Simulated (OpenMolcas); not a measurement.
# Tc²⁺ among point charges: CASSCF levels and susceptibility

Aim: the splitting of the states of Tc²⁺ in the field of 6 point charges, its lowest levels with spin-orbit coupling and its magnetic susceptibility.

Method: state-averaged CASSCF, spin-orbit coupling by RASSI with atomic mean-field integrals. Code: OpenMolcas 26.06.

1 further run of the same task is left out (it didn't finish).

## (1) The atom as given

```
Species                           : Tc²⁺ (technetium, Z = 43, 41 electrons)
Basis                             : ANO-RCC-VDZP [6s5p3d1f], 43 functions
Scalar Hamiltonian                : DKH2, point nucleus
Inactive shells                   : 1s 2s 2p 3s 3p 3d 4s 4p
Active space                      : 5 electrons in 5 orbitals (4d)
Some configurations of this space : 4d⁵
Orbitals                          : optimised for each spin and parity, averaged over all roots
```

Outer shells as boxes (Hund's rule):

4d5
```
4d [↑ ][↑ ][↑ ][↑ ][↑ ]
```

The ion sits among 6 point charges of -1.7 e arranged as a trigonal prism (D3h), 1.79 Å from the ion, with a polar angle of 52.0° against the regular 49.1°. The active orbitals were held to one l.

The work runs as a chain of OpenMolcas steps in one folder; each step below is one input file. Labels, J, g values, rates, χT and fits are worked out afterwards by a script from the matrices that RASSI stores.

## (2) Basis and integrals

The input, a.inp:

```
&GATEWAY
Coord
1

Tc 0.0 0.0 0.0
Basis=ANO-RCC-VDZP
Group=NoSym
NoMove
AngMom=0.0 0.0 0.0
AMFI
XField
6 Angstrom 0
1.411424 0.000000 1.100901 -1.700000
-0.705712 1.222329 1.100901 -1.700000
-0.705712 -1.222329 1.100901 -1.700000
1.411424 0.000000 -1.100901 -1.700000
-0.705712 1.222329 -1.100901 -1.700000
-0.705712 -1.222329 -1.100901 -1.700000
&SEWARD
```

The program printed:

```text
Basis set label: TC.ANO-RCC...6S5P3D1F.

      Electronic valence basis set:
      ------------------
      Associated Effective Charge  43.000000 au
      Associated Actual Charge     43.000000 au
      Nuclear Model: Point charge

      Shell  nPrim  nBasis  Cartesian Spherical Contaminant
         s      21       6        X
         p      18       5        X
         d      13       3                 X
         f       6       1                 X
                  Relativistic Douglas-Kroll-Hess integrals:
                    - DKH order of Hamiltonian: 2
                    - DKH order of Properties : 0
                  Atomic mean-field integrals
```

## (3) Reference wave functions, sextets, 1 root

The input, a.inp:

```
&RASSCF
FileOrb=start.orb
Symmetry=1
Spin=6
nActEl=5 0 0
Inactive=18
Ras2=5
CIRoot=1 1 1
SDav=1
CIMx=300
Iter=120 100
PrWF=0.3
OrbListing=Nothing
MaxOrb=0
SupSym
1
15 10 11 12 13 14 19 20 21 22 23 32 33 34 35 36
>>> COPY $Project.JobIph JOB001
```

start.orb holds the contracted functions of the basis, ordered by shell, or the orbitals of the step before.

The program printed, shortened:

```text
[...]
      Number of active orbitals                  5
[...]
      Spin quantum number                      2.5
[...]
      Active orbitals                            5
[...]
      Number of CSFs                             1
      Number of root(s) required                 1
[...]
      Convergence after  9 iterations
[...]
      Natural orbitals and occupation numbers for root  1
      sym 1:   1.000000   1.000000   1.000000   1.000000   1.000000
::    RASSCF root number  1 Total energy:  -4287.85507018
```

## (4) Reference wave functions, quartets, 24 roots

The input, a.inp:

```
&RASSCF
FileOrb=start.orb
Symmetry=1
Spin=4
nActEl=5 0 0
Inactive=18
Ras2=5
CIRoot=24 24 1
SDav=24
CIMx=300
Iter=120 100
PrWF=0.3
OrbListing=Nothing
MaxOrb=0
SupSym
1
15 10 11 12 13 14 19 20 21 22 23 32 33 34 35 36
>>> COPY $Project.JobIph JOB002
```

The program printed, shortened:

```text
[...]
      Number of active orbitals                  5
[...]
      Spin quantum number                      1.5
[...]
      Active orbitals                            5
[...]
      Number of CSFs                            24
      Number of root(s) required                24
[...]
      Convergence after  8 iterations
[...]
      Natural orbitals and occupation numbers for root  1
      sym 1:   1.088352   0.099565   1.901093   0.911648   0.999342
      Natural orbitals and occupation numbers for root  2
      sym 1:   1.088352   0.911648   1.901093   0.099565   0.999342
      Natural orbitals and occupation numbers for root  3
      sym 1:   1.433129   0.566871   1.000000   0.566871   1.433129
::    RASSCF root number  1 Total energy:  -4287.80921737
::    RASSCF root number  2 Total energy:  -4287.80921737
::    RASSCF root number  3 Total energy:  -4287.78378970
[...]
::    RASSCF root number 21 Total energy:  -4287.64423150
::    RASSCF root number 22 Total energy:  -4287.64423150
::    RASSCF root number 23 Total energy:  -4287.63424389
::    RASSCF root number 24 Total energy:  -4287.63424389
```

## (5) CASSCF: doublets, 75 roots

The input, a.inp:

```
&RASSCF
FileOrb=start.orb
Symmetry=1
Spin=2
nActEl=5 0 0
Inactive=18
Ras2=5
CIRoot=75 75 1
SDav=75
CIMx=300
Iter=120 100
PrWF=0.3
OrbListing=Nothing
MaxOrb=0
SupSym
1
15 10 11 12 13 14 19 20 21 22 23 32 33 34 35 36
>>> COPY $Project.JobIph JOB003
```

The program printed, shortened:

```text
[...]
      Number of active orbitals                  5
[...]
      Spin quantum number                      0.5
[...]
      Active orbitals                            5
[...]
      Number of CSFs                            75
      Number of root(s) required                75
[...]
      Convergence after  7 iterations
[...]
      Natural orbitals and occupation numbers for root  1
      sym 1:   0.056992   0.976208   1.982275   0.056992   1.927532
      Natural orbitals and occupation numbers for root  2
      sym 1:   0.056992   1.927532   1.982275   0.056992   0.976208
      Natural orbitals and occupation numbers for root  3
      sym 1:   0.513159   1.000000   1.973680   0.513160   1.000000
::    RASSCF root number  1 Total energy:  -4287.79727608
::    RASSCF root number  2 Total energy:  -4287.79727608
::    RASSCF root number  3 Total energy:  -4287.76056187
[...]
::    RASSCF root number 27 Total energy:  -4287.68608317
::    RASSCF root number 28 Total energy:  -4287.68584977
::    RASSCF root number 29 Total energy:  -4287.68178884
::    RASSCF root number 30 Total energy:  -4287.68178884
```

## (6) RASSI: spin-orbit coupling between the states

The input, a.inp:

```
&RASSI
NrOfJobIphs=3 1 24 75
1
1 2 3 4 5 6 7 8 9 10 11 12 13 14 15 16 17 18 19 20 21 22 23 24
1 2 3 4 5 6 7 8 9 10 11 12 13 14 15 16 17 18 19 20 21 22 23 24 25 26 27
28 29 30 31 32 33 34 35 36 37 38 39 40 41 42 43 44 45 46 47 48 49 50 51
52 53 54 55 56 57 58 59 60 61 62 63 64 65 66 67 68 69 70 71 72 73 74 75
IphNames
JOB001
JOB002
JOB003
EJob
SpinOrbit
DIPRint=1.0
SOCoupling=1000.0
Subsets=2
Property=9
'ANGMOM' 1 'ANGMOM' 2 'ANGMOM' 3 'MLTPL  1' 1 'MLTPL  1' 2 'MLTPL  1' 3
'AMFI' 1 'AMFI' 2 'AMFI' 3
SOProperty=3
'ANGMOM' 1 'ANGMOM' 2 'ANGMOM' 3
```

The program printed, shortened:

```text
SPIN-FREE ENERGIES:
  (Shifted by EMIN (a.u.) =      -4287.8550701819)
 SF State       Relative EMIN(au)   Rel lowest level(eV)    D:o, cm**(-1)      L_eff
     1             0.0000000000        0.0000000000              0.0000         0.0
     2             0.0458528108        1.2477185449          10063.5287         3.0
     3             0.0458528124        1.2477185894          10063.5291         3.0
    26             0.0577940973        1.5726575039          12684.3382         4.5
    27             0.0577940995        1.5726575641          12684.3387         4.5
     4             0.0712804833        1.9396407623          15644.2578         3.8
     5             0.0712804833        1.9396407623          15644.2578         3.8
     6             0.0854167689        2.3243086906          18746.8139         2.3
     7             0.0854167711        2.3243087496          18746.8143         2.3
    28             0.0945083124        2.5717021931          20742.1770         5.6
[...]
Eigenvalues of complex Hamiltonian:
   -----------------------------------
  (Shifted by EMIN (a.u.) =      -4287.8550701819)
 SO State       Relative EMIN(au)   Rel lowest level(eV)    D:o, cm**(-1)     J-value
     1            -0.0008315440        0.0000000000              0.0000         1.2
     2            -0.0008315440        0.0000000000              0.0000         1.2
     3            -0.0007107015        0.0032882905             26.5219         2.1
     4            -0.0007107015        0.0032882905             26.5219         2.1
     5            -0.0006515468        0.0048979718             39.5048         2.5
     6            -0.0006515468        0.0048979718             39.5048         2.5
     7             0.0441332820        1.2235552473           9868.6386         3.2
     8             0.0441332820        1.2235552473           9868.6386         3.2
     9             0.0446895708        1.2386926372           9990.7299         3.1
    10             0.0446895708        1.2386926372           9990.7299         3.1
    11             0.0450738391        1.2491491089          10075.0670         3.3
[...]
```

Time for these steps: 33 s (1 thread, shared host).

Spin-free states, with their symmetry labels:

| state | degeneracy | E (cm-1) | free-ion L (%) |
| --- | --- | --- | --- |
| 6A1 | 1 | 0 | S (100) |
| 4E | 2 | 10064 | G (57) |
| 2E | 2 | 12684 | I (31) |
| quartet | 2 | 15644 | G (75) |
| 4E | 2 | 18747 | D (65) |
| 2E | 2 | 20742 | I (61) |
| doublet | 2 | 21000 | I (57) |
| 4A1 | 1 | 22133 | G (98) |
| 4E | 2 | 22256 | G (100) |
| 2E | 2 | 22376 | F (39) |
| 4E | 2 | 22441 | G (93) |
| 2E | 2 | 23792 | D (39) |
| 2A1 | 1 | 25010 | I (44) |
| 4A2 | 1 | 26115 | P (99) |
| 4A1 | 1 | 27405 | D (98) |
| doublet | 2 | 27689 | F (37) |
| 4E | 2 | 27817 | D (91) |
| 2E | 2 | 31565 | G (50) |
| 2E | 2 | 31788 | I (99) |
| doublet | 2 | 32766 | I (100) |
| doublet | 2 | 34215 | G (53) |
| 2E | 2 | 34938 | D (49) |
| 2A1 | 1 | 35547 | I (48) |
| 2E | 2 | 36081 | F (63) |

With spin-orbit coupling:

| E (cm-1) | Degeneracy | Label | 2S+1 | g |
| --- | --- | --- | --- | --- |
| 0.0 | 2 | E1/2 | 6 | 0.00 0.00 9.98 |
| 26.5 | 2 | E3/2 | 6 | 0.00 0.00 5.99 |
| 39.5 | 2 | E1/2 | 6 | 2.00 5.99 5.99 |
| 9869 | 2 | E1/2 | 4 | 0.00 0.00 7.60 |
| 9991 | 2 | E1/2 | 4 | 2.55 2.55 3.32 |
| 10075 | 2 | E1/2 | 4 | 0.68 2.63 2.63 |
| 10134 | 2 | E3/2 | 4 | 0.00 0.00 3.96 |
| 12505 | 2 | E1/2 | 2 | 0.00 0.00 6.37 |
| 13279 | 2 | E3/2 | 2 | 0.00 0.00 1.89 |
| 15509 | 2 | E3/2 | 4 | 0.00 0.00 12.00 |
| 15602 | 2 | E1/2 | 4 | 0.00 0.00 8.00 |
| 15850 | 2 | E1/2 | 4 | 0.00 0.00 4.05 |
| 16285 | 2 | E3/2 | 4 | 0.00 0.00 0.19 |
| 18051 | 2 | E1/2 | 4 | 0.00 0.00 7.99 |
| 18472 | 2 | E3/2 | 4 | 0.00 0.00 4.01 |
| 18993 | 2 | E1/2 | 4 | 0.08 0.85 0.85 |
| 19676 | 2 | E1/2 | 4 | 0.69 0.69 3.91 |
| 20296 | 2 | E3/2 | 2 | 0.00 0.00 8.12 |
| 20444 | 2 | E1/2 | 2 | 0.00 0.00 8.03 |
| 20865 | 2 | E1/2 | 2 | 0.00 0.00 12.44 |
| 20870 | 2 | E1/2 | 2 | 0.00 0.00 3.54 |
| 21300 | 2 | E1/2 | 2 | 0.01 0.01 0.61 |
| 21583 | 2 | E3/2 | 4 | 0.00 0.00 4.61 |
| 22217 | 2 | E1/2 | 4 | 1.77 3.82 3.82 |

The table of states holds 24 of 58 computed; the rest, higher up, is left out. Labels of spin-orbit levels are those of the rotation subgroup (D3 for D3h). Principal g values are given for doublets only; a zero marks a field direction without first-order Zeeman splitting.

Powder χT (cm³ K/mol): 3.25 at 2 K, 3.44 at 5 K, 3.73 at 10 K, 4.08 at 20 K, 4.31 at 50 K, 4.35 at 100 K, 4.36 at 150 K, 4.36 at 200 K, 4.36 at 250 K, 4.36 at 300 K.

Orbitals of the lowest block (energies include the constant potential of the surroundings):

| shell | space | energy (hartree) | mean occupation | ⟨r²⟩ (bohr²) |
| --- | --- | --- | --- | --- |
| 1s | inactive | -775.0148 | 2.000 | 0.00155 |
| 2s | inactive | -111.4507 | 2.000 | 0.0262 |
| 2p | inactive | -99.3187 | 6.000 | 0.0207 |
| 3s | inactive | -18.7222 | 2.000 | 0.195 |
| 3p | inactive | -14.6207 | 6.000 | 0.199 |
| 3d | inactive | -7.9654 | 10.000 | 0.189 |
| 4s | inactive | -0.9510 | 2.000 | 1.28 |
| 4p | inactive | 0.2835 | 6.000 | 1.57 |
| 4d | RAS2 |  | 5.000 | 3.49 |

## (7) Results

| quantity | value |
| --- | --- |
| method | CASSCF |
| spin-free ground state | 6A1, 1-fold in its orbital part |
| lowest level | 2-fold E1/2, g = 0.00, 0.00, 9.98 |
| next level | 26.5 cm⁻¹ |
| χT at 300 K | 4.36 cm³ K/mol |
| effective moment at 300 K | 5.91 μB |

In words: The spin-free ground state (6A1) comes to 100 % from free-ion S terms and keeps the highest spin of the shell. χT at 300 K is 4.36, against 4.39 cm³ K/mol for the spin alone, as a half-filled shell (L = 0) has no orbital moment. An active space of the d shell alone favours high spin; real ions in strong fields can be low spin. The field of point charges can differ much from that of real complexes. With metal d orbitals alone active, the gaps between spin states are rough; where two lie within a few thousand cm-1, their order is open. Point charges carry no covalency, so the field is a model and not that of real ligands.

The OpenMolcas run behind this needed 33 s of wall time on one thread (processor not recorded).
